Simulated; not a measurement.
# Sr2MgMoO6: one candidate structure, part 2 of 2

Aim: relax Sr2MgMoO6 from this start, structure listed in a database for this formula (Fm-3m, No. 225), and see where it ends.

DFT PBE, scalar-relativistic, plane waves, PAW. The steps go on from the part before.

## Step 4: Relaxing cell and atoms

input.yaml reads:

```yaml
crystal:
  lattice:
    - [0.0, 3.9815361625, 3.9815361625]
    - [3.9815361625, 0.0, 3.9815361625]
    - [3.9815361625, 3.9815361625, 0.0]
  atoms:
    - { symbol: Sr, position: [0.25, 0.25, 0.25] }
    - { symbol: Sr, position: [0.75, 0.75, 0.75] }
    - { symbol: Mg, position: [0.5, 0.5, 0.5] }
    - { symbol: Mo, position: [0.0, 0.0, 0.0] }
    - { symbol: O, position: [0.758571059, 0.241428941, 0.241428941] }
    - { symbol: O, position: [0.241428941, 0.758571059, 0.758571059] }
    - { symbol: O, position: [0.241428941, 0.758571059, 0.241428941] }
    - { symbol: O, position: [0.758571059, 0.241428941, 0.758571059] }
    - { symbol: O, position: [0.241428941, 0.241428941, 0.758571059] }
    - { symbol: O, position: [0.758571059, 0.758571059, 0.241428941] }
basis:
  ecutwfc: 420
kpoints:
  mp_grid: { grid: [6, 6, 6] }
hamiltonian:
  xc: pbe
scf:
  occupations: { method: gaussian, width: 0.02 }
output:
  forces: true
  stress: true
  eigenvalues: true
relax:
  adjacent_minimum: "off"
  f_tol: 0.01
  max_steps: 80
  cell: { stress_tol: 0.05 }
```

Command:

```console
$ dft run input.yaml --threads 1 --pin off --max-ram 2560MiB --backend cpu --events-out ev --progress --plain --runs-dir out
```

What it wrote, cut to the lines that bear on the results:

```text
Warning: RAYON_NUM_THREADS=1 ignored (pool sized by the plan → 1); use --threads N
[...]
Pseudopotentials: kind: paw
Pseudopotential: Sr, paw, valence charge 10, recommended cutoff 420 eV (normal), Sr.paw
Pseudopotential: Mg, paw, valence charge 10, recommended cutoff 420 eV (normal), Mg.paw
Pseudopotential: Mo, paw, valence charge 14, recommended cutoff 420 eV (normal), Mo.paw
Pseudopotential: O, paw, valence charge 6, recommended cutoff 420 eV (normal), O.paw
Functional definition: PBE
[...]
Crystal: 10 atoms, lattice volume = 126.236 Å³
Basis set: ecut = 420 eV, 2445 PW (Γ), exchange–correlation on 80×80×80 points (8 copies of the dense FFT grid, shifted against one another)
Bands: 50, of which v1, the nominal top of the filled ones, is band 40 counted from 1 (39 counted from 0)
Symmetry: 48 space group operations
Space group: Fm-3m (ITA 225), of the structure as read, at distance tolerance 5.0e-5 Å
[...]
  cell:  # Å, volume = 126.4573 Å³
    - [0.0, 3.9838654901812314, 3.9838654901812314]
    - [3.9838654901812314, -6.369215041119487e-36, 3.9838654901812314]
    - [3.9838654901812314, 3.9838654901812314, 6.369215041119487e-36]
  atoms:
    - { symbol: Sr, position: [0.25, 0.25, 0.25] }
    - { symbol: Sr, position: [0.7500000000000001, 0.7500000000000001, 0.7500000000000001] }
    - { symbol: Mg, position: [0.5, 0.5, 0.5] }
    - { symbol: Mo, position: [6.807687587375306e-22, -1.0211531381063017e-21, 3.4038437936878275e-22] }
    - { symbol: O, position: [0.7585595582293788, 0.24144044177062118, 0.24144044177062118] }
    - { symbol: O, position: [0.24144044177062118, 0.7585595582293788, 0.7585595582293787] }
    - { symbol: O, position: [0.24144044177062118, 0.7585595582293788, 0.24144044177062118] }
    - { symbol: O, position: [0.7585595582293788, 0.24144044177062118, 0.7585595582293787] }
    - { symbol: O, position: [0.2414404417706212, 0.2414404417706212, 0.7585595582293788] }
    - { symbol: O, position: [0.7585595582293788, 0.7585595582293788, 0.24144044177062118] }
```

It took 24 s on 1 thread of Intel Xeon at 2.70GHz, shared host; peak memory 0.47 GiB.

Relaxation path:

```
step  energy from step 1 (eV/cell)  largest force component (eV/Å)  pressure (GPa)  volume (Å³)
   1                        0.0000                          0.0166            0.30       126.24
   2                        0.0005                          0.0080            0.01       126.46
   3                       -0.0004                          0.0081            0.02       126.46
```

Step 1 is the start. Step 3 repeats the geometry before it on a plane-wave basis chosen anew for that cell, so its energy need not be comparable with the rows above.

Lengths and angles in the start's conventional setting:

|  | before | after | change |
| --- | --- | --- | --- |
| a (Å) | 7.963 | 7.968 | +0.1 % |
| b (Å) | 7.963 | 7.968 | +0.1 % |
| c (Å) | 7.963 | 7.968 | +0.1 % |
| volume (Å³/atom) | 12.62 | 12.65 | +0.2 % |
| shortest distance (Å) | 1.923 | 1.924 | +0.1 % |
| space group (0.01 Å) | Fm-3m | Fm-3m | same |

Forces and stress were held to the start's 48 operations: a distortion of lower symmetry was not tested.

## Step 5: Changed: xc lda, pseudopotentials.kind paw, pseudopotentials.source jth, n_extra_bands 16

input.yaml reads:

```yaml
crystal:
  lattice:
    - [0.0, 3.9838654902, 3.9838654902]
    - [3.9838654902, 0.0, 3.9838654902]
    - [3.9838654902, 3.9838654902, 0.0]
  atoms:
    - { symbol: Sr, position: [0.25, 0.25, 0.25] }
    - { symbol: Sr, position: [0.75, 0.75, 0.75] }
    - { symbol: Mg, position: [0.5, 0.5, 0.5] }
    - { symbol: Mo, position: [0.0, 0.0, 0.0] }
    - { symbol: O, position: [0.7585595582, 0.2414404418, 0.2414404418] }
    - { symbol: O, position: [0.2414404418, 0.7585595582, 0.7585595582] }
    - { symbol: O, position: [0.2414404418, 0.7585595582, 0.2414404418] }
    - { symbol: O, position: [0.7585595582, 0.2414404418, 0.7585595582] }
    - { symbol: O, position: [0.2414404418, 0.2414404418, 0.7585595582] }
    - { symbol: O, position: [0.7585595582, 0.7585595582, 0.2414404418] }
basis:
  ecutwfc: 420
kpoints:
  mp_grid: { grid: [6, 6, 6] }
hamiltonian:
  xc: lda
  pseudopotentials: { kind: paw, source: jth }
scf:
  occupations: { method: gaussian, width: 0.02 }
  n_extra_bands: 16
output:
  forces: true
  eigenvalues: true
  stress: true
```

Command:

```console
$ dft run input.yaml --threads 1 --pin off --max-ram 2560MiB --backend cpu --events-out ev --progress --plain --runs-dir out
```

What it wrote, cut to the lines that bear on the results:

```text
Warning: basis.ecutwfc = 420 eV is below the records' recommended 1800 eV, and the density's cutoff is lower with it unless basis.ecutrho_ratio is high enough to keep the records' density cutoff: compare with a run at a higher cutoff
Warning: <dir> the checks of this Sr dataset prove no rule for summing its radial tables, as where they were carried onto another mesh than they were made on, and Gregory's rule is taken, under which a leading mesh point left out moves its sums only by what lay on the interval it spanned. [...]
Warning: <dir> the checks of this Mg dataset prove no rule for summing its radial tables, as where they were carried onto another mesh than they were made on, and Gregory's rule is taken, under which a leading mesh point left out moves its sums only by what lay on the interval it spanned. [...]
Warning: <dir> the checks of this Mo dataset prove no rule for summing its radial tables, as where they were carried onto another mesh than they were made on, and Gregory's rule is taken, under which a leading mesh point left out moves its sums only by what lay on the interval it spanned. [...]
Warning: <dir> the checks of this O dataset prove no rule for summing its radial tables, as where they were carried onto another mesh than they were made on, and Gregory's rule is taken, under which a leading mesh point left out moves its sums only by what lay on the interval it spanned. [...]
Warning: RAYON_NUM_THREADS=1 ignored (pool sized by the plan → 1); use --threads N
[...]
Pseudopotential: Mo, paw, valence charge 14, recommended cutoff 1800 eV (normal), Mo.paw
Pseudopotential: O, paw, valence charge 6, recommended cutoff 1380 eV (normal), O.paw
Functional definition: SPW92
[...]
Crystal: 10 atoms, lattice volume = 126.457 Å³
Basis set: ecut = 420 eV, 2445 PW (Γ)
Bands: 56, of which v1, the nominal top of the filled ones, is band 40 counted from 1 (39 counted from 0)
Symmetry: 48 space group operations
Space group: Fm-3m (ITA 225), of the structure as read, at distance tolerance 5.0e-5 Å
k-points: 16 of 216
[...]
SCF iter   1: F=—  HF=-16963.580119 eV  |F-HF|=—  |Δ(HF+E_count)|=         —  Δρ=1.03e-1  dr2=2.76e1  ethr=3.10e-3  ⟨swp⟩=6.0  Hψ=4232  notcnv=0  defer=13
[...]
SCF iter   8: F=-16956.603965 eV  HF=-16956.603965 eV  |F-HF|=8.65e-9  |Δ(HF+E_count)|=   3.93e-7  Δρ=6.02e-6  dr2=3.37e-8  ethr=1.25e-10  ⟨swp⟩=11.4  Hψ=5636  notcnv=0
[...]
SCF converged after 8 iterations
Free energy (F): -16956.603965 eV
[...]
E sigma→0 (E₀):  -16956.603965 eV
Fermi energy:    9.783828 eV
[...]
--- Forces (eV/Å), atoms counted from 1 ---
  atom   1  Sr     0.00000000    -0.00000000    -0.00000000
  atom   2  Sr    -0.00000000    -0.00000000    -0.00000000
  atom   3  Mg     0.00000000    -0.00000000     0.00000000
  atom   4  Mo    -0.00000000     0.00000000    -0.00000000
  atom   5  O     -0.34855125    -0.00000000     0.00000000
  atom   6  O      0.34855125     0.00000000     0.00000000
  atom   7  O      0.00000000    -0.34855125     0.00000000
  atom   8  O     -0.00000000     0.34855125    -0.00000000
[...]
--- Stress (GPa, compression-positive) ---
      -10.081739      -0.000000       0.000000
        0.000000     -10.081739      -0.000000
       -0.000000       0.000000     -10.081739
  P = ⅓ Tr σ = -10.0817 GPa (-100.817 kbar)
--- Band table (eV; the first three rows and the last of 16) ---
[...]
```

Wall time 8.5 s (1 thread of Intel Xeon at 2.70GHz, shared host); peak memory 0.41 GiB.

| run | ending | energy change | pressure (GPa) | gap (eV) | force (eV/Å) | cycles | time |
| --- | --- | --- | --- | --- | --- | --- | --- |
| step 4 | converged | - | 0.0 | 2.06 | 0.01 | - | 24 s |
| variant | converged | not comparable | -10.1 | 1.98 | 0.35 | 8 | 8.5 s |

After a change of functional and potentials the difference of the totals has no physical meaning; the pressure goes from 0.0 to -10.1 GPa, the gap on the mesh goes from 2.06 to 1.98 eV and the largest force goes from 0.01 to 0.35 eV/Å. The cutoff is far under what these potentials recommend, so these values carry a basis error that can be large.

## Step 6: Results

This closing draws on all 2 parts. Changes of volume or cell count from the first structure of part 1.

Formation energies count from the elements, computed with the same settings in runs not shown here.

| quantity | value |
| --- | --- |
| cell (conventional) | a = 7.968 Å, b = 7.968 Å, c = 7.968 Å, α = 90.00°, β = 90.00°, γ = 90.00° |
| space group | Fm-3m (No. 225) |
| volume | 12.65 Å³/atom |
| gap on the mesh | 2.06 eV |
| formation energy from the elements | -2.631 eV/atom |

What this shows: The space group stayed Fm-3m, and from the first guess the volume went from 12.81 to 12.65 Å³/atom. With -2.63 eV/atom it lies under the elements, which doesn't yet make it stable against other compounds of them.

These are semilocal Kohn-Sham gaps, which aren't the measured quantity. Such gaps usually fall short of the measured ones.
